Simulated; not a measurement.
**CH3Cl2OSc: one molecule under many settings**

How do the results and run time of CH3Cl2OSc respond when the settings are drawn wide?

Method: the settings change from run to run; program: unnamed code, Gaussian basis.

## 1. The relaxed structure

The structure was relaxed beforehand with PBE0-D4 in a triple-zeta def2 set.

8 atoms, charge 0, spin multiplicity 1.

Atoms are counted from 1 here; the program's logs count them from 0.

Bond lengths: C1–O2 1.393 Å, C1–H6 1.094 Å, C1–H7 1.094 Å, C1–H8 1.094 Å, O2–Sc3 1.819 Å, Sc3–Cl4 2.302 Å, Sc3–Cl5 2.302 Å. Angles: O2–C1–H6 110.3°, O2–C1–H7 110.3°, O2–C1–H8 110.5°, H6–C1–H7 108.3°, H6–C1–H8 108.6°, H7–C1–H8 108.7°, C1–O2–Sc3 179.2°, O2–Sc3–Cl4 118.3°, O2–Sc3–Cl5 118.5°, Cl4–Sc3–Cl5 123.1°.

## 2. wB97X-V/def2-TZVPD

This run has atoms shaken by 0.15 Å.

The input, in.yaml:

```yaml
crystal:
  periodic: [false, false, false]
  atoms:
    - {symbol: C, position_ang: [-0.537057, -0.866345, 1.498002]}
    - {symbol: O, position_ang: [-0.072091, -0.301182, 0.169858]}
    - {symbol: Sc, position_ang: [0.430096, 0.679808, -1.243537]}
    - {symbol: Cl, position_ang: [-0.230909, -0.429556, -3.143356]}
    - {symbol: Cl, position_ang: [1.630602, 3.008933, -1.049148]}
    - {symbol: H, position_ang: [-1.130112, 0.168421, 1.887834]}
    - {symbol: H, position_ang: [0.429006, -0.784197, 1.619155]}
    - {symbol: H, position_ang: [-1.060811, -1.309776, 1.056230]}
basis:
  gaussian: {orbitals: def2-TZVPD}
hamiltonian: {xc: {name: wB97X-V}}
```

The run is started by

```console
dft run in.yaml --threads 4 --pin off --events-out ev --progress --plain --max-ram 10444MiB
```

What it wrote:

```text
Functional definition: wB97X-V
  name "wB97X-V"
  cite "Mardirossian & Head-Gordon, Phys. Chem. Chem. Phys. 16, 9904 (2014) doi:10.1039/C3CP54374A"
  cite "Becke, J. Chem. Phys. 107, 8554 (1997) doi:10.1063/1.475007"
  cite "Vydrov & Van Voorhis, J. Chem. Phys. 133, 244103 (2010) doi:10.1063/1.3521275"
  parameter omega = 0.3/bohr
  parameter cx = 0.167
  parameter cx1 = 0.603
  parameter cx2 = 1.194
  parameter css0 = 0.556
  parameter css1 = -0.257
  parameter cos0 = 1.219
  parameter cos1 = -1.850
  parameter b = 6.0
  parameter c = 0.01
  exchange = spin_sum(e_x_unif_sr(omega)*poly(b97_u_x, 1 - cx, cx1, cx2)) + cx*exact_x_sr(omega) + exact_x_lr(omega)
  correlation = spin_sum(e_c_pw_same_spin*poly(b97_u_same, css0, css1))
      + integral(e_c_pw_opposite_spin*poly(b97_u_opposite, cos0, cos1)) + vv10(b, c)
1637 factors; their error is unknown
426 factors; integrals over basis functions are off by at most 3.1e-5 eV
mean field evaluation 1: about -48865.6656 eV, gradient 6.0e1 eV
mean field evaluation 2: about -48844.4997 eV, gradient 1.3e2 eV
mean field evaluation 4: about -48873.2872 eV, gradient 3.3e0 eV
mean field evaluation 8: about -48873.3157 eV, gradient 1.5e-1 eV
mean field evaluation 16: about -48873.3725 eV, gradient 3.0e-4 eV
mean field -48873.37246526 eV, -1796.0633105365 hartree, gradient 8.5e-5 eV, S^2 0.000000; 0 other end points of the search recorded, 0 dependent functions left out
reference -48873.37246165 eV, -1796.0633104041 hartree; 36, 36 occupied and 208, 208 virtual orbitals, 1637 factors
Total energy: -48873.37246165 eV, -1796.0633104041 hartree
```

Wall time 12 s (4 threads of Arm Neoverse V1, shared host); peak memory 0.82 GiB.

## 3. RPBE/def2-TZVPD

Options: the search for lower states set to full.

The input, in.yaml:

```yaml
crystal:
  periodic: [false, false, false]
  atoms:
    - {symbol: C, position_ang: [-0.455376, -0.670621, 1.272948]}
    - {symbol: O, position_ang: [-0.030143, -0.042594, 0.105072]}
    - {symbol: Sc, position_ang: [0.514212, 0.757898, -1.434381]}
    - {symbol: Cl, position_ang: [-0.099184, -0.195300, -3.437967]}
    - {symbol: Cl, position_ang: [1.783424, 2.673293, -1.288142]}
    - {symbol: H, position_ang: [-1.102570, -0.002701, 1.849861]}
    - {symbol: H, position_ang: [0.403975, -0.938474, 1.895494]}
    - {symbol: H, position_ang: [-1.014350, -1.581512, 1.037125]}
basis:
  gaussian: {orbitals: def2-TZVPD}
hamiltonian: {xc: {name: RPBE}}
scf: {lower_state_search: full}
output: {forces: true}
```

Same command.

What it wrote:

```text
Functional definition: RPBE
  name "RPBE"
  cite "Hammer, Hansen & Nørskov, Phys. Rev. B 59, 7413 (1999) doi:10.1103/PhysRevB.59.7413"
  cite "Perdew, Burke & Ernzerhof, Phys. Rev. Lett. 77, 3865 (1996) doi:10.1103/PhysRevLett.77.3865"
  parameter kappa = 0.804
  parameter beta = 0.06672455060314922
  exchange = rpbe_x(kappa = kappa, mu = beta*pi^2/3)
  correlation = pbe_c(beta = beta)
1542 factors; their error is unknown
mean field evaluation 1: about -48872.3443 eV, gradient 7.1e1 eV
mean field evaluation 2: about -48722.5829 eV, gradient 2.4e2 eV
mean field evaluation 4: about -48879.5998 eV, gradient 3.5e1 eV
mean field evaluation 8: about -48882.5197 eV, gradient 3.2e-1 eV
mean field evaluation 16: about -48882.4930 eV, gradient 6.7e-4 eV
mean field evaluation 32: about -48882.5078 eV, gradient 2.4e0 eV
mean field evaluation 64: about -48882.4930 eV, gradient 8.5e-4 eV
mean field -48882.49304029 eV, -1796.3984854867 hartree, gradient 7.0e-5 eV, S^2 0.000000; 3 other end points of the search recorded, 0 dependent functions left out
the calculation of the forces begins
reference -48882.49311201 eV, -1796.3984881224 hartree; 36, 36 occupied and 208, 208 virtual orbitals, 1542 factors
Total energy: -48882.49311201 eV, -1796.3984881224 hartree
Atom 0 at    -0.455376    -0.670621     1.272948 Å, force    -0.130255    -0.194311     0.342056 eV/Å
Atom 1 at    -0.030143    -0.042594     0.105072 Å, force     0.032010     0.049307    -0.060564 eV/Å
Atom 2 at     0.514212     0.757898    -1.434381 Å, force     0.118625     0.175249    -0.334840 eV/Å
Atom 3 at    -0.099184    -0.195300    -3.437967 Å, force    -0.106863    -0.165893    -0.329139 eV/Å
Atom 4 at     1.783424     2.673293    -1.288142 Å, force     0.210797     0.318172     0.033945 eV/Å
Atom 5 at    -1.102570    -0.002701     1.849861 Å, force    -0.186168     0.172453     0.185876 eV/Å
Atom 6 at     0.403975    -0.938474     1.895494 Å, force     0.228939    -0.085137     0.199117 eV/Å
Atom 7 at    -1.014350    -1.581512     1.037125 Å, force    -0.167085    -0.269841    -0.036451 eV/Å
Dipole moment:    -0.215946    -0.316721     0.605067 e Å
```

It took 9 s on 4 threads of Arm Neoverse V1, shared host; peak memory 0.76 GiB.

Largest force 0.414 eV/Å, dipole 3.44 D.

## 4. PBE0/def2-TZVPD

Set apart from the defaults: charge +1, multiplicity 2, atoms shaken by 0.15 Å.

The input, in.yaml:

```yaml
crystal:
  periodic: [false, false, false]
  atoms:
    - {symbol: C, position_ang: [-0.431216, -0.841257, 1.325983]}
    - {symbol: O, position_ang: [-0.151069, -0.129458, 0.203056]}
    - {symbol: Sc, position_ang: [0.298336, 0.934270, -1.451050]}
    - {symbol: Cl, position_ang: [0.012910, -0.594834, -3.312673]}
    - {symbol: Cl, position_ang: [1.885499, 2.659899, -1.311288]}
    - {symbol: H, position_ang: [-1.117810, -0.126299, 1.682123]}
    - {symbol: H, position_ang: [0.143671, -0.860235, 2.006819]}
    - {symbol: H, position_ang: [-0.553452, -1.523536, 0.937612]}
basis:
  gaussian: {orbitals: def2-TZVPD}
total_charge: 1
magnetization: {spin_polarized: true, initial_magnetization: 1}
hamiltonian: {xc: {name: PBE0}}
output: {forces: true}
```

The command is unchanged.

What it wrote:

```text
Functional definition: PBE0
  name "PBE0"
  cite "Adamo & Barone, J. Chem. Phys. 110, 6158 (1999) doi:10.1063/1.478522"
  cite "Perdew, Burke & Ernzerhof, Phys. Rev. Lett. 77, 3865 (1996) doi:10.1103/PhysRevLett.77.3865"
  parent pbe
  parameter a = 0.25
  parameter kappa = 0.804
  parameter beta = 0.06672455060314922
  exchange = (1 - a)*pbe_x(kappa = kappa, mu = beta*pi^2/3) + a*exact_x
  correlation = pbe_c(beta = beta)
1687 factors; their error is unknown
mean field evaluation 1: about -48836.2236 eV, gradient 6.4e1 eV
mean field evaluation 2: about -48368.4601 eV, gradient 2.9e2 eV
mean field evaluation 4: about -48846.1074 eV, gradient 3.9e1 eV
mean field evaluation 8: about -48854.1228 eV, gradient 1.4e0 eV
mean field evaluation 16: about -48854.1882 eV, gradient 3.6e-1 eV
mean field evaluation 32: about -48854.3301 eV, gradient 6.7e-4 eV
mean field evaluation 64: about -48854.2965 eV, gradient 1.7e0 eV
mean field evaluation 96: about -48854.3208 eV, gradient 5.5e-1 eV
mean field -48854.33014030 eV, -1795.3635180018 hartree, gradient 8.2e-6 eV, S^2 0.757876; 10 other end points of the search recorded, 0 dependent functions left out
the calculation of the forces begins
reference -48854.33020145 eV, -1795.3635202488 hartree; 36, 35 occupied and 208, 209 virtual orbitals, 1687 factors
Total energy: -48854.33020145 eV, -1795.3635202488 hartree
Atom 0 at    -0.431216    -0.841257     1.325983 Å, force    -1.568618    19.666543     0.574851 eV/Å
Atom 1 at    -0.151069    -0.129458     0.203056 Å, force     1.622673     2.034373    -0.625784 eV/Å
Atom 2 at     0.298336     0.934270    -1.451050 Å, force     1.038824     0.232322    -1.905948 eV/Å
Atom 3 at     0.012910    -0.594834    -3.312673 Å, force     0.313618     1.357031     1.691904 eV/Å
Atom 4 at     1.885499     2.659899    -1.311288 Å, force    -1.279926    -1.374777    -0.091187 eV/Å
Atom 5 at    -1.117810    -0.126299     1.682123 Å, force    -2.729717     0.543965     1.101387 eV/Å
Atom 6 at     0.143671    -0.860235     2.006819 Å, force     8.799168     0.251491     9.079439 eV/Å
Atom 7 at    -0.553452    -1.523536     0.937612 Å, force    -6.196023   -22.710949    -9.824662 eV/Å
Dipole moment:    -0.876412    -0.323510     1.432848 e Å
```

It took 1.8 min on 4 threads of Arm Neoverse V1, shared host; peak memory 1.7 GiB.

Largest force 25.509 eV/Å, ⟨S²⟩ 0.758.

## 5. wB97X/ANO-RCC-VTZP

The input, in.yaml:

```yaml
crystal:
  periodic: [false, false, false]
  atoms:
    - {symbol: C, position_ang: [-0.455376, -0.670621, 1.272948]}
    - {symbol: O, position_ang: [-0.030143, -0.042594, 0.105072]}
    - {symbol: Sc, position_ang: [0.514212, 0.757898, -1.434381]}
    - {symbol: Cl, position_ang: [-0.099184, -0.195300, -3.437967]}
    - {symbol: Cl, position_ang: [1.783424, 2.673293, -1.288142]}
    - {symbol: H, position_ang: [-1.102570, -0.002701, 1.849861]}
    - {symbol: H, position_ang: [0.403975, -0.938474, 1.895494]}
    - {symbol: H, position_ang: [-1.014350, -1.581512, 1.037125]}
basis:
  gaussian: {orbitals: ANO-RCC-VTZP}
hamiltonian: {xc: {name: wB97X}}
output: {forces: true}
```

The command is unchanged.

What it wrote:

```text
Functional definition: wB97X
  name "wB97X"
  cite "Chai & Head-Gordon, J. Chem. Phys. 128, 084106 (2008) doi:10.1063/1.2834918"
  cite "Becke, J. Chem. Phys. 107, 8554 (1997) doi:10.1063/1.475007"
  parameter omega = 0.3/bohr
  parameter cx = 0.157706
  parameter cx1 = 0.726479
  parameter cx2 = 1.04760
  parameter cx3 = -5.70635
  parameter cx4 = 13.2794
  parameter css1 = -4.33879
  parameter css2 = 18.2308
  parameter css3 = -31.7430
  parameter css4 = 17.2901
  parameter cos1 = 2.37031
  parameter cos2 = -11.3995
  parameter cos3 = 6.58405
  parameter cos4 = -3.78132
  # The coefficients of nought are those of the uniform gas.
  exchange = spin_sum(e_x_unif_sr(omega)*poly(b97_u_x, 1 - cx, cx1, cx2, cx3, cx4)) + cx*exact_x_sr(omega)
      + exact_x_lr(omega)
  correlation = spin_sum(e_c_pw_same_spin*poly(b97_u_same, 1, css1, css2, css3, css4))
      + integral(e_c_pw_opposite_spin*poly(b97_u_opposite, 1, cos1, cos2, cos3, cos4))
1831 factors; their error is unknown
381 factors; integrals over basis functions are off by at most 6.8e-6 eV
mean field evaluation 1: about -49056.0517 eV, gradient 5.8e1 eV
mean field evaluation 2: about -49041.8627 eV, gradient 1.1e2 eV
mean field evaluation 4: about -49062.9825 eV, gradient 2.3e0 eV
mean field evaluation 8: about -49062.9985 eV, gradient 1.0e-1 eV
mean field evaluation 16: about -49063.0779 eV, gradient 1.2e-4 eV
mean field -49063.07785906 eV, -1803.0348551717 hartree, gradient 4.4e-5 eV, S^2 0.000000; 0 other end points of the search recorded, 0 dependent functions left out
the calculation of the forces begins
reference -49063.07778755 eV, -1803.0348525438 hartree; 36, 36 occupied and 193, 193 virtual orbitals, 1831 factors
Total energy: -49063.07778755 eV, -1803.0348525438 hartree
Relativity: scalar
Atom 0 at    -0.455376    -0.670621     1.272948 Å, force    -0.107233    -0.156148     0.312927 eV/Å
Atom 1 at    -0.030143    -0.042594     0.105072 Å, force     0.049535     0.072167    -0.141619 eV/Å
Atom 2 at     0.514212     0.757898    -1.434381 Å, force     0.008667     0.013268    -0.022328 eV/Å
Atom 3 at    -0.099184    -0.195300    -3.437967 Å, force    -0.009227    -0.014714    -0.043046 eV/Å
Atom 4 at     1.783424     2.673293    -1.288142 Å, force     0.025451     0.038360    -0.003314 eV/Å
Atom 5 at    -1.102570    -0.002701     1.849861 Å, force     0.049956    -0.047570    -0.053473 eV/Å
Atom 6 at     0.403975    -0.938474     1.895494 Å, force    -0.061948     0.022058    -0.056966 eV/Å
Atom 7 at    -1.014350    -1.581512     1.037125 Å, force     0.044799     0.072579     0.007819 eV/Å
Dipole moment:    -0.216916    -0.318281     0.606257 e Å
```

Wall time 31 s (4 threads of Arm Neoverse V1, shared host); peak memory 1.3 GiB.

Largest force 0.366 eV/Å, dipole 3.45 D.

## 6. MP2/STO-3G

Options: unrestricted orbitals, atoms shaken by 0.08 Å.

The input, in.yaml:

```yaml
crystal:
  periodic: [false, false, false]
  atoms:
    - {symbol: C, position_ang: [-0.603178, -0.807594, 1.197659]}
    - {symbol: O, position_ang: [-0.043995, 0.176053, 0.054120]}
    - {symbol: Sc, position_ang: [0.506977, 0.785903, -1.546798]}
    - {symbol: Cl, position_ang: [-0.257539, -0.299148, -3.384991]}
    - {symbol: Cl, position_ang: [1.718949, 2.568281, -1.158755]}
    - {symbol: H, position_ang: [-1.004991, 0.094234, 1.775168]}
    - {symbol: H, position_ang: [0.472803, -1.015618, 1.964441]}
    - {symbol: H, position_ang: [-1.013728, -1.613266, 1.128945]}
basis:
  gaussian: {orbitals: STO-3G}
magnetization: {spin_polarized: true, initial_magnetization: 0}
hamiltonian: {xc: {name: HF}}
correlation: {method: mp2}
output: {forces: true}
```

Same command.

What it wrote:

```text
Functional definition: HF
  name "HF"
  cite "Fock, Z. Phys. 61, 126 (1930) doi:10.1007/BF01340294"
  parent pbe
  exchange = exact_x
  correlation = 0
606 factors; integrals over basis functions are off by at most 9.9e-5 eV
mean field evaluation 1: about -48284.2760 eV, gradient 2.0e1 eV
mean field evaluation 2: about -48284.3689 eV, gradient 2.0e1 eV
mean field evaluation 4: about -48287.6862 eV, gradient 1.8e0 eV
mean field evaluation 8: about -48287.7200 eV, gradient 2.7e-2 eV
mean field -48287.72002546 eV, -1774.5409803434 hartree, gradient 2.1e-6 eV, S^2 0.000000; 0 other end points of the search recorded, 0 dependent functions left out
17 core orbitals not correlated: weight in the atoms' cores, before any rotation towards them, 1.000 or more for the frozen orbitals, at most 0.000 for the correlated occupied ones
reference -48287.72002546 eV, -1774.5409803434 hartree; 19, 19 occupied and 13, 13 virtual orbitals, 606 factors
second order -5.06705867 eV of doubles, -0.00000000 eV of singles
the calculation of the forces begins
Total energy: -48292.78708412 eV, -1774.7271913148 hartree
Atom 0 at    -0.603178    -0.807594     1.197659 Å, force    13.963044    18.316181     4.747702 eV/Å
Atom 1 at    -0.043995     0.176053     0.054120 Å, force    -2.199038    -5.584987     3.554017 eV/Å
Atom 2 at     0.506977     0.785903    -1.546798 Å, force    -1.065855    -1.296369    -1.284826 eV/Å
Atom 3 at    -0.257539    -0.299148    -3.384991 Å, force    -0.233860    -0.410132    -1.233305 eV/Å
Atom 4 at     1.718949     2.568281    -1.158755 Å, force     2.138013     3.083498     0.230440 eV/Å
Atom 5 at    -1.004991     0.094234     1.775168 Å, force    -1.231691    -2.240728    -0.002887 eV/Å
Atom 6 at     0.472803    -1.015618     1.964441 Å, force    -4.074671     0.419344    -3.363330 eV/Å
Atom 7 at    -1.013728    -1.613266     1.128945 Å, force    -7.295942   -12.286807    -2.647810 eV/Å
Dipole moment:    -0.163283    -0.335691     0.511384 e Å
```

Wall time 0.8 s (4 threads of Arm Neoverse V1, shared host).

Largest force 23.516 eV/Å, dipole 3.04 D, ⟨S²⟩ 0.000.

## 7. B3LYP/cc-pVTZ

The input, in.yaml:

```yaml
crystal:
  periodic: [false, false, false]
  atoms:
    - {symbol: C, position_ang: [-0.455376, -0.670621, 1.272948]}
    - {symbol: O, position_ang: [-0.030143, -0.042594, 0.105072]}
    - {symbol: Sc, position_ang: [0.514212, 0.757898, -1.434381]}
    - {symbol: Cl, position_ang: [-0.099184, -0.195300, -3.437967]}
    - {symbol: Cl, position_ang: [1.783424, 2.673293, -1.288142]}
    - {symbol: H, position_ang: [-1.102570, -0.002701, 1.849861]}
    - {symbol: H, position_ang: [0.403975, -0.938474, 1.895494]}
    - {symbol: H, position_ang: [-1.014350, -1.581512, 1.037125]}
basis:
  gaussian: {orbitals: cc-pVTZ}
hamiltonian: {xc: {name: B3LYP}}
output: {forces: true}
```

Launched as before.

What it wrote:

```text
Functional definition: B3LYP
  name "B3LYP"
  cite "Stephens, Devlin, Chabalowski & Frisch, J. Phys. Chem. 98, 11623 (1994) doi:10.1021/j100096a001"
  cite "Becke, Phys. Rev. A 38, 3098 (1988) doi:10.1103/PhysRevA.38.3098"
  cite "Lee, Yang & Parr, Phys. Rev. B 37, 785 (1988) doi:10.1103/PhysRevB.37.785"
  cite "Vosko, Wilk & Nusair, Can. J. Phys. 58, 1200 (1980) doi:10.1139/p80-159"
  parameter a0 = 0.2
  parameter ax = 0.72
  parameter ac = 0.81
  exchange = (1 - a0 - ax)*slater_x + ax*b88_x + a0*exact_x
  correlation = (1 - ac)*vwn_rpa_c + ac*lyp_c
1625 factors; their error is unknown
mean field evaluation 1: about -48880.3640 eV, gradient 6.5e1 eV
mean field evaluation 2: about -48754.0447 eV, gradient 2.4e2 eV
mean field evaluation 4: about -48888.1210 eV, gradient 1.3e1 eV
mean field evaluation 8: about -48888.5271 eV, gradient 1.1e-1 eV
mean field evaluation 16: about -48888.6736 eV, gradient 3.1e-3 eV
mean field -48888.67364840 eV, -1796.6256186457 hartree, gradient 3.0e-5 eV, S^2 0.000000; 0 other end points of the search recorded, 0 dependent functions left out
the calculation of the forces begins
reference -48888.67397004 eV, -1796.6256304655 hartree; 36, 36 occupied and 202, 202 virtual orbitals, 1625 factors
Total energy: -48888.67397004 eV, -1796.6256304655 hartree
Atom 0 at    -0.455376    -0.670621     1.272948 Å, force    -0.132631    -0.195915     0.365220 eV/Å
Atom 1 at    -0.030143    -0.042594     0.105072 Å, force     0.015467     0.023195    -0.034736 eV/Å
Atom 2 at     0.514212     0.757898    -1.434381 Å, force     0.033489     0.049918    -0.091829 eV/Å
Atom 3 at    -0.099184    -0.195300    -3.437967 Å, force    -0.073685    -0.114554    -0.240927 eV/Å
Atom 4 at     1.783424     2.673293    -1.288142 Å, force     0.152261     0.229751     0.017362 eV/Å
Atom 5 at    -1.102570    -0.002701     1.849861 Å, force     0.029746    -0.041401    -0.019191 eV/Å
Atom 6 at     0.403975    -0.938474     1.895494 Å, force    -0.049271     0.007816    -0.021329 eV/Å
Atom 7 at    -1.014350    -1.581512     1.037125 Å, force     0.024624     0.041191     0.025430 eV/Å
Dipole moment:    -0.218260    -0.320218     0.610541 e Å
```

Wall time 7.5 s (4 threads of Arm Neoverse V1, shared host); peak memory 0.81 GiB.

Largest force 0.435 eV/Å, dipole 3.47 D.

## 8. r2SCAN50/aug-pcseg-2

Set apart from the defaults: multiplicity 3, restricted open-shell orbitals, atoms shaken by 0.15 Å, a grid of angular degree 23, D4 dispersion.

The input, in.yaml:

```yaml
crystal:
  periodic: [false, false, false]
  atoms:
    - {symbol: C, position_ang: [-0.547918, -0.656565, 1.437097]}
    - {symbol: O, position_ang: [-0.123015, -0.127616, 0.041887]}
    - {symbol: Sc, position_ang: [0.495476, 0.893435, -1.408595]}
    - {symbol: Cl, position_ang: [-0.039215, -0.204623, -3.376286]}
    - {symbol: Cl, position_ang: [1.802239, 2.416963, -1.303716]}
    - {symbol: H, position_ang: [-1.086787, -0.202547, 1.919609]}
    - {symbol: H, position_ang: [0.384442, -1.098212, 2.194124]}
    - {symbol: H, position_ang: [-0.933215, -1.480182, 1.042665]}
basis:
  gaussian: {orbitals: aug-pcseg-2, final_grid: {core_spheres: 8, valence_spheres: 7, degree: 23}}
magnetization: {spin_polarized: false, initial_magnetization: 2}
hamiltonian: {xc: {name: r2SCAN50}, dispersion: d4}
output: {forces: true}
```

The command is unchanged.

What it wrote:

```text
Functional definition: r2SCAN50
  name "r2SCAN50"
  cite "Bursch, Neugebauer, Ehlert & Grimme, J. Chem. Phys. 156, 134105 (2022) doi:10.1063/5.0086040"
  cite "Furness, Kaplan, Ning, Perdew & Sun, J. Phys. Chem. Lett. 11, 8208 (2020) doi:10.1021/acs.jpclett.0c02405"
  cite "Furness, Kaplan, Ning, Perdew & Sun, J. Phys. Chem. Lett. 11, 9248 (2020) doi:10.1021/acs.jpclett.0c03077"
  parent r2scan
  parameter a = 0.5
  parameter k0 = 0.174
  parameter k1 = 0.065
  parameter a1 = 4.9479
  exchange = (1 - a)*r2scan_x(k0 = k0, k1 = k1, a1 = a1) + a*exact_x
  correlation = r2scan_c
2053 factors; their error is unknown
mean field evaluation 1: about -48854.4998 eV, gradient 7.2e1 eV
mean field evaluation 2: about -48734.9271 eV, gradient 2.2e2 eV
mean field evaluation 4: about -48869.1375 eV, gradient 2.6e1 eV
mean field evaluation 8: about -48869.1266 eV, gradient 3.0e1 eV
mean field evaluation 16: about -48872.0242 eV, gradient 4.7e-1 eV
mean field evaluation 32: about -48872.6101 eV, gradient 1.9e-5 eV
mean field evaluation 64: about -48854.3675 eV, gradient 4.7e1 eV
mean field evaluation 96: about -48868.3514 eV, gradient 5.1e0 eV
mean field -48872.61009043 eV, -1796.0352937782 hartree, gradient 3.1e-6 eV, S^2 2.000000; 8 other end points of the search recorded, 0 dependent functions left out
the calculation of the forces begins
reference -48872.61011564 eV, -1796.0352947050 hartree; 37, 35 occupied and 305, 307 virtual orbitals, 2053 factors
Total energy: -48872.67045625 eV, -1796.0375121815 hartree
Atom 0 at    -0.547918    -0.656565     1.437097 Å, force    15.178157    -7.351697    -8.283512 eV/Å
Atom 1 at    -0.123015    -0.127616     0.041887 Å, force    -1.994509    -2.591554     7.927795 eV/Å
Atom 2 at     0.495476     0.893435    -1.408595 Å, force    -3.099200    -3.005157    -3.961882 eV/Å
Atom 3 at    -0.039215    -0.204623    -3.376286 Å, force    -0.178772    -0.222803    -0.247734 eV/Å
Atom 4 at     1.802239     2.416963    -1.303716 Å, force     4.649296     5.477462     0.612481 eV/Å
Atom 5 at    -1.086787    -0.202547     1.919609 Å, force   -10.139639     9.642017     8.078720 eV/Å
Atom 6 at     0.384442    -1.098212     2.194124 Å, force    -2.385146     1.817161    -3.006874 eV/Å
Atom 7 at    -0.933215    -1.480182     1.042665 Å, force    -2.030187    -3.765429    -1.118994 eV/Å
Dipole moment:    -0.476368    -0.632594     1.809073 e Å
```

Run time: 2.8 min. Hardware: 4 threads of Arm Neoverse V1, shared host; peak memory 2.6 GiB.

Largest force 18.789 eV/Å, dipole 9.49 D.

(Part 1 of 2 ends here.)
